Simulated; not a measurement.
# TaF3: an energy map of one atom

This session takes TaF3 and sets out to map the energy of atom 1 (Ta) over a plane.

Computed with an electronic-structure code (DFT PBE, scalar-relativistic, plane waves, PAW, unless a step's input says otherwise).

### Step 1. The structure to begin with

The structure is cubic, space group Pm-3m (No. 221). The conventional cell has a = 3.901 Å, b = 3.901 Å, c = 3.901 Å, α = 90.00°, β = 90.00°, γ = 90.00°. Ta (site symmetry m-3m) has 6 F at 1.95 Å as nearest neighbours. F (site symmetry 4/mmm) is surrounded by 2 Ta at 1.95 Å.

Coordinates:

```
Ta F
1.0
     3.90120    0.00000    0.00000
     0.00000    3.90120    0.00000
     0.00000    0.00000    3.90120
Ta F
1 3
Direct
  0.00000 0.00000 0.00000
  0.50000 0.00000 0.00000
  0.00000 0.50000 0.00000
  0.00000 0.00000 0.50000
```

The structure comes from the Crystallography Open Database.

### Step 2. Quick check of gap, pressure and forces

Contents of input.yaml:

```yaml
crystal:
  lattice:
    - [3.9012, 0.0, 0.0]
    - [0.0, 3.9012, 0.0]
    - [0.0, 0.0, 3.9012]
  atoms:
    - { symbol: Ta, position: [0.0, 0.0, 0.0] }
    - { symbol: F, position: [0.5, 0.0, 0.0] }
    - { symbol: F, position: [0.0, 0.5, 0.0] }
    - { symbol: F, position: [0.0, 0.0, 0.5] }
basis:
  ecutwfc: 420
kpoints:
  mp_grid: { grid: [6, 6, 6] }
hamiltonian:
  xc: pbe
scf:
  occupations: { method: gaussian, width: 0.1 }
output:
  forces: true
  stress: true
  eigenvalues: true
```

The program printed (excerpt; [...] marks lines left out):

```text
Warning: RAYON_NUM_THREADS=1 ignored (pool sized by the plan → 1); use --threads N
[...]
Pseudopotentials: kind: paw
Pseudopotential: Ta, paw, valence charge 13, recommended cutoff 420 eV (normal), Ta.paw
Pseudopotential: F, paw, valence charge 7, recommended cutoff 420 eV (normal), F.paw
Functional definition: PBE
[...]
Crystal: 4 atoms, lattice volume = 59.374 Å³
Basis set: ecut = 420 eV, 1189 PW (Γ), exchange–correlation on 54×54×54 points (8 copies of the dense FFT grid, shifted against one another)
Bands: 21, of which v1, the nominal top of the filled ones, is band 17 counted from 1 (16 counted from 0)
Symmetry: 48 space group operations
Space group: Pm-3m (ITA 221), of the structure as read, at distance tolerance 3.9e-5 Å
k-points: 20 of 216
[...]
SCF iter   1: F=—  HF=-12357.808233 eV  |F-HF|=—  |Δ(HF+E_count)|=         —  Δρ=2.58e-3  dr2=3.07e-3  ethr=1.77e-3  ⟨swp⟩=5.4  Hψ=1984  notcnv=0
[...]
SCF iter   6: F=-12357.807162 eV  HF=-12357.807162 eV  |F-HF|=3.66e-9  |Δ(HF+E_count)|=   3.10e-7  Δρ=4.95e-6  dr2=1.18e-8  ethr=2.94e-10  ⟨swp⟩=6.0  Hψ=1830  notcnv=0
[...]
SCF converged after 6 iterations
Free energy (F): -12357.807162 eV
[...]
E sigma→0 (E₀):  -12357.799287 eV
Entropy (-TS):   -0.015749 eV (-3.937 meV/atom)
Fermi energy:    10.272605 eV
[...]
--- Forces (eV/Å), atoms counted from 1 ---
  atom   1  Ta    -0.00000000     0.00000000    -0.00000000
  atom   2  F      0.00000000    -0.00000000     0.00000000
  atom   3  F      0.00000000     0.00000000    -0.00000000
  atom   4  F      0.00000000     0.00000000     0.00000000
[...]
--- Stress (GPa, compression-positive) ---
       25.444993       0.000000       0.000000
        0.000000      25.444993      -0.000000
        0.000000       0.000000      25.444993
  P = ⅓ Tr σ = 25.4450 GPa (254.450 kbar)
--- Band table (eV; the first three rows and the last of 20) ---
  k-point 0: bands = ["-59.9195", "-26.7896", "-26.7896", "-26.7896", "-18.8656", "-18.5664", "-18.5664", "0.0524", "0.0524", "0.0524", "0.9680", "0.9680", "0.9680", "1.0179", "1.0179", "1.0179", "8.9971", "8.9971", "8.9971", "9.7427", "12.8661"]
[...]
```

Wall time 1.5 s (1 thread of an Arm CPU, shared host); peak memory 0.3 GiB.

The cell is taken as given, not relaxed at this level.

### Step 3. The reference: the undisturbed cell on the scan's mesh

input.yaml: that of step 2 with these lines changed.

```diff
@@ -13,3 +13,3 @@
 kpoints:
-  mp_grid: { grid: [6, 6, 6] }
+  mp_grid: { grid: [12, 12, 12] }
 hamiltonian:
@@ -17,3 +17,3 @@
 scf:
-  occupations: { method: gaussian, width: 0.1 }
+  occupations: { method: gaussian, width: 0.15 }
 output:
```

The program printed (excerpt; [...] marks lines left out):

```text
Warning: RAYON_NUM_THREADS=1 ignored (pool sized by the plan → 1); use --threads N
[...]
Pseudopotentials: kind: paw
Pseudopotential: Ta, paw, valence charge 13, recommended cutoff 420 eV (normal), Ta.paw
Pseudopotential: F, paw, valence charge 7, recommended cutoff 420 eV (normal), F.paw
Functional definition: PBE
[...]
Crystal: 4 atoms, lattice volume = 59.374 Å³
Basis set: ecut = 420 eV, 1189 PW (Γ), exchange–correlation on 54×54×54 points (8 copies of the dense FFT grid, shifted against one another)
Bands: 21, of which v1, the nominal top of the filled ones, is band 17 counted from 1 (16 counted from 0)
Symmetry: 48 space group operations
Space group: Pm-3m (ITA 221), of the structure as read, at distance tolerance 3.9e-5 Å
k-points: 84 of 1728
[...]
SCF iter   1: F=—  HF=-12357.815459 eV  |F-HF|=—  |Δ(HF+E_count)|=         —  Δρ=2.88e-3  dr2=4.82e-3  ethr=1.77e-3  ⟨swp⟩=5.0  Hψ=8241  notcnv=0
[...]
SCF converged after 6 iterations
Free energy (F): -12357.813915 eV
[...]
E sigma→0 (E₀):  -12357.798371 eV
Entropy (-TS):   -0.031089 eV (-7.772 meV/atom)
Fermi energy:    10.258432 eV
[...]
--- Forces (eV/Å), atoms counted from 1 ---
  atom   1  Ta    -0.00000000     0.00000000    -0.00000000
  atom   2  F      0.00000000    -0.00000000    -0.00000000
  atom   3  F      0.00000000    -0.00000000    -0.00000000
  atom   4  F      0.00000000     0.00000000     0.00000000
[...]
--- Stress (GPa, compression-positive) ---
       25.534525      -0.000000       0.000000
       -0.000000      25.534525       0.000000
        0.000000       0.000000      25.534525
  P = ⅓ Tr σ = 25.5345 GPa (255.345 kbar)
--- Band table (eV; the first three rows and the last of 84) ---
  k-point 0: bands = ["-59.8890", "-26.7618", "-26.7618", "-26.7618", "-18.8589", "-18.5596", "-18.5596", "0.0602", "0.0602", "0.0602", "0.9732", "0.9732", "0.9732", "1.0250", "1.0250", "1.0250", "9.0155", "9.0155", "9.0155", "9.7496", "12.8875"]
[...]
```

Run time: 5.2 s. Hardware: 1 thread of an Arm CPU, shared host; peak memory 0.36 GiB.

Reference values: F = -12357.8139 eV; pressure 25.53 GPa; largest force 0.000 eV/Å; gap on the mesh none (metal).

### Step 4. The scan: an energy map of one atom

Atom 1 (Ta) is moved by p along (1.000, 0.000, 0.000) and q along (0.000, 1.000, 0.000) (Å), all else fixed; its images in the other cells move with it. Points alike by symmetry are run once.

### Step 5. p = -0.200, q = -0.200

input.yaml: that of step 3 with these lines changed.

```diff
@@ -6,3 +6,3 @@
   atoms:
-    - { symbol: Ta, position: [0.0, 0.0, 0.0] }
+    - { symbol: Ta, position: [-0.051266277, -0.051266277, 0.0] }
     - { symbol: F, position: [0.5, 0.0, 0.0] }
```

The program printed (excerpt; [...] marks lines left out):

```text
Warning: RAYON_NUM_THREADS=1 ignored (pool sized by the plan → 1); use --threads N
[...]
Pseudopotentials: kind: paw
Pseudopotential: Ta, paw, valence charge 13, recommended cutoff 420 eV (normal), Ta.paw
Pseudopotential: F, paw, valence charge 7, recommended cutoff 420 eV (normal), F.paw
Functional definition: PBE
[...]
Crystal: 4 atoms, lattice volume = 59.374 Å³
Basis set: ecut = 420 eV, 1189 PW (Γ), exchange–correlation on 54×54×54 points (8 copies of the dense FFT grid, shifted against one another)
Bands: 21, of which v1, the nominal top of the filled ones, is band 17 counted from 1 (16 counted from 0)
Symmetry: 4 space group operations
Space group: Amm2 (ITA 38), of the structure as read, at distance tolerance 3.9e-5 Å
k-points: 301 of 1728 (time reversal used)
[...]
the search or the solves at the SCF's close seem to have found levels that the self-consistency loop had missed (the run counts 1). By its estimate they hold under 1e-12 electrons; where the run keeps them, the occupations were computed again with them
[...]
SCF converged after 7 iterations
Free energy (F): -12356.235695 eV
[...]
E sigma→0 (E₀):  -12356.217227 eV
Entropy (-TS):   -0.036936 eV (-9.234 meV/atom)
Fermi energy:    10.438461 eV
[...]
--- Forces (eV/Å), atoms counted from 1 ---
  atom   1  Ta     7.54142210     7.54142210     0.00000000
  atom   2  F     -7.49420306     0.27589174     0.00000000
  atom   3  F      0.27589174    -7.49420306     0.00000000
  atom   4  F     -0.32294763    -0.32294763     0.00000000
[...]
--- Stress (GPa, compression-positive) ---
       41.435114     -10.249092       0.000000
      -10.249092      41.435114       0.000000
        0.000000       0.000000      25.455156
  P = ⅓ Tr σ = 36.1085 GPa (361.085 kbar)
--- Band table (eV; the first three rows and the last of 301) ---
[... band rows left out ...]
[...]
```

Run time: 48 s. Hardware: 1 thread of an Arm CPU, shared host; peak memory 0.59 GiB.

### Step 6. Point p = -0.200, q = 0.000

input.yaml: that of step 5 with these lines changed.

```diff
@@ -6,3 +6,3 @@
   atoms:
-    - { symbol: Ta, position: [-0.051266277, -0.051266277, 0.0] }
+    - { symbol: Ta, position: [-0.051266277, 0.0, 0.0] }
     - { symbol: F, position: [0.5, 0.0, 0.0] }
```

The program printed (excerpt; [...] marks lines left out):

```text
[...]
SCF converged after 7 iterations
Free energy (F): -12356.960558 eV
[...]
E sigma→0 (E₀):  -12356.943907 eV
Entropy (-TS):   -0.033302 eV (-8.325 meV/atom)
Fermi energy:    10.369409 eV
[...]
--- Forces (eV/Å), atoms counted from 1 ---
  atom   1  Ta     8.94538240     0.00000000     0.00000000
  atom   2  F     -8.09936346     0.00000000     0.00000000
  atom   3  F     -0.42295535     0.00000000     0.00000000
  atom   4  F     -0.42295535    -0.00000000     0.00000000
[...]
--- Stress (GPa, compression-positive) ---
       42.529867       0.000000       0.000000
        0.000000      25.501026       0.000000
        0.000000       0.000000      25.501026
  P = ⅓ Tr σ = 31.1773 GPa (311.773 kbar)
--- Band table (eV; the first three rows and the last of 196) ---
  k-point 0: bands = ["-59.8921", "-27.3126", "-26.6928", "-26.6928", "-18.9323", "-18.4615", "-18.3757", "-0.0253", "-0.0253", "-0.0089", "0.4221", "0.4221", "0.7560", "1.0307", "1.1640", "1.1640", "9.0919", "9.5260", "9.5260", "9.6272", "12.8804"]
[...]
```

Wall time 24 s (1 thread of an Arm CPU, shared host); peak memory 0.48 GiB.

### Step 7. At p = -0.200, q = -0.100

input.yaml: that of step 6 with these lines changed.

```diff
@@ -6,3 +6,3 @@
   atoms:
-    - { symbol: Ta, position: [-0.051266277, 0.0, 0.0] }
+    - { symbol: Ta, position: [-0.051266277, -0.0256331385, 0.0] }
     - { symbol: F, position: [0.5, 0.0, 0.0] }
```

The program printed (excerpt; [...] marks lines left out):

```text
[...]
SCF converged after 6 iterations
Free energy (F): -12356.784889 eV
[...]
E sigma→0 (E₀):  -12356.768051 eV
Entropy (-TS):   -0.033676 eV (-8.419 meV/atom)
Fermi energy:    10.391962 eV
[...]
--- Forces (eV/Å), atoms counted from 1 ---
  atom   1  Ta     8.62253325     3.55017372     0.00000000
  atom   2  F     -7.95289249     0.06530560     0.00000000
  atom   3  F     -0.26851104    -3.39232034     0.00000000
  atom   4  F     -0.40107728    -0.22309188     0.00000000
[...]
--- Stress (GPa, compression-positive) ---
       42.305050      -4.934758       0.000000
       -4.934759      29.316509       0.000000
        0.000000       0.000000      25.542200
  P = ⅓ Tr σ = 32.3879 GPa (323.879 kbar)
--- Band table (eV; the first three rows and the last of 518) ---
  k-point 0: bands = ["-59.8956", "-27.3114", "-26.7964", "-26.6778", "-18.9170", "-18.4633", "-18.3559", "-0.0282", "-0.0160", "-0.0083", "0.3829", "0.4477", "0.6800", "0.9948", "1.0071", "1.1442", "9.1846", "9.5323", "9.5680", "9.7141", "12.9273"]
[...]
```

It took 61 s on 1 thread of an Arm CPU, shared host; peak memory 0.79 GiB.

### Step 8. p = -0.100, q = 0.000

input.yaml: that of step 7 with these lines changed.

```diff
@@ -6,3 +6,3 @@
   atoms:
-    - { symbol: Ta, position: [-0.051266277, -0.0256331385, 0.0] }
+    - { symbol: Ta, position: [-0.0256331385, 0.0, 0.0] }
     - { symbol: F, position: [0.5, 0.0, 0.0] }
```

The program printed (excerpt; [...] marks lines left out):

```text
Warning: RAYON_NUM_THREADS=1 ignored (pool sized by the plan → 1); use --threads N
[...]
Pseudopotentials: kind: paw
Pseudopotential: Ta, paw, valence charge 13, recommended cutoff 420 eV (normal), Ta.paw
Pseudopotential: F, paw, valence charge 7, recommended cutoff 420 eV (normal), F.paw
Functional definition: PBE
[...]
Crystal: 4 atoms, lattice volume = 59.374 Å³
Basis set: ecut = 420 eV, 1189 PW (Γ), exchange–correlation on 54×54×54 points (8 copies of the dense FFT grid, shifted against one another)
Bands: 21, of which v1, the nominal top of the filled ones, is band 17 counted from 1 (16 counted from 0)
Symmetry: 8 space group operations
Space group: P4mm (ITA 99), of the structure as read, at distance tolerance 3.9e-5 Å
k-points: 196 of 1728 (time reversal used)
[...]
SCF converged after 6 iterations
Free energy (F): -12357.608396 eV
[...]
E sigma→0 (E₀):  -12357.592989 eV
Entropy (-TS):   -0.030814 eV (-7.703 meV/atom)
Fermi energy:    10.287125 eV
[...]
--- Forces (eV/Å), atoms counted from 1 ---
  atom   1  Ta     4.15898167    -0.00000000     0.00000000
  atom   2  F     -3.63365254     0.00000000     0.00000000
  atom   3  F     -0.26276162     0.00000000     0.00000000
  atom   4  F     -0.26276162    -0.00000000     0.00000000
[...]
--- Stress (GPa, compression-positive) ---
       29.554793       0.000000       0.000000
        0.000000      25.570642       0.000000
        0.000000       0.000000      25.570642
  P = ⅓ Tr σ = 26.8987 GPa (268.987 kbar)
--- Band table (eV; the first three rows and the last of 196) ---
  k-point 0: bands = ["-59.8887", "-26.8912", "-26.7440", "-26.7440", "-18.8659", "-18.5539", "-18.5127", "0.0521", "0.0547", "0.0547", "0.8302", "0.8302", "0.9447", "0.9876", "1.0446", "1.0446", "9.0349", "9.1485", "9.1485", "9.7209", "12.8882"]
[...]
```

Wall time 23 s (1 thread of an Arm CPU, shared host); peak memory 0.48 GiB.

### Step 9. At p = -0.100, q = -0.100

input.yaml: that of step 8 with these lines changed.

```diff
@@ -6,3 +6,3 @@
   atoms:
-    - { symbol: Ta, position: [-0.0256331385, 0.0, 0.0] }
+    - { symbol: Ta, position: [-0.0256331385, -0.0256331385, 0.0] }
     - { symbol: F, position: [0.5, 0.0, 0.0] }
```

The program printed (excerpt; [...] marks lines left out):

```text
Warning: RAYON_NUM_THREADS=1 ignored (pool sized by the plan → 1); use --threads N
[...]
Pseudopotentials: kind: paw
Pseudopotential: Ta, paw, valence charge 13, recommended cutoff 420 eV (normal), Ta.paw
Pseudopotential: F, paw, valence charge 7, recommended cutoff 420 eV (normal), F.paw
Functional definition: PBE
[...]
Crystal: 4 atoms, lattice volume = 59.374 Å³
Basis set: ecut = 420 eV, 1189 PW (Γ), exchange–correlation on 54×54×54 points (8 copies of the dense FFT grid, shifted against one another)
Bands: 21, of which v1, the nominal top of the filled ones, is band 17 counted from 1 (16 counted from 0)
Symmetry: 4 space group operations
Space group: Amm2 (ITA 38), of the structure as read, at distance tolerance 3.9e-5 Å
k-points: 301 of 1728 (time reversal used)
[...]
SCF converged after 6 iterations
Free energy (F): -12357.409830 eV
[...]
E sigma→0 (E₀):  -12357.394454 eV
Entropy (-TS):   -0.030752 eV (-7.688 meV/atom)
Fermi energy:    10.314868 eV
[...]
--- Forces (eV/Å), atoms counted from 1 ---
  atom   1  Ta     4.01680426     4.01680426     0.00000000
  atom   2  F     -3.57312648    -0.19121981     0.00000000
  atom   3  F     -0.19121981    -3.57312648     0.00000000
  atom   4  F     -0.25248159    -0.25248159     0.00000000
[...]
--- Stress (GPa, compression-positive) ---
       29.530386      -2.332054       0.000000
       -2.332054      29.530386       0.000000
        0.000000       0.000000      25.617741
  P = ⅓ Tr σ = 28.2262 GPa (282.262 kbar)
--- Band table (eV; the first three rows and the last of 301) ---
  k-point 0: bands = ["-59.8897", "-26.9214", "-26.8236", "-26.7273", "-18.8648", "-18.5399", "-18.4852", "0.0399", "0.0524", "0.0539", "0.7684", "0.8342", "0.8358", "0.9179", "0.9885", "1.0308", "9.1088", "9.2220", "9.2736", "9.6967", "12.9234"]
[...]
```

It took 34 s on 1 thread of an Arm CPU, shared host; peak memory 0.58 GiB.

### Step 10. The scan collected

Energy above the undisturbed cell in eV/cell; points alike by symmetry are filled in, and a dash was not computed:

```
 p \ q  -0.200  -0.100  0.000  0.100  0.200
-0.200   1.578   1.029  0.853  1.029  1.578
-0.100   1.029   0.404  0.206  0.404  1.029
 0.000   0.853   0.206  0.000  0.206  0.853
 0.100   1.029   0.404  0.206  0.404  1.029
 0.200   1.578   1.029  0.853  1.029  1.578
```

Pressure in GPa:

```
 p \ q  -0.200  -0.100  0.000  0.100  0.200
-0.200    36.1    32.4   31.2   32.4   36.1
-0.100    32.4    28.2   26.9   28.2   32.4
 0.000    31.2    26.9   25.5   26.9   31.2
 0.100    32.4    28.2   26.9   28.2   32.4
 0.200    36.1    32.4   31.2   32.4   36.1
```

### Step 11. What came out

| quantity | value |
| --- | --- |
| highest point | 1.578 eV/cell at (p, q) = (-0.200, -0.200) |
| lowest point away from the origin | 0.206 eV/cell at (-0.100, 0.000) |

What this shows: No computed point lies below the origin. Spin-orbit coupling is left out for Ta.
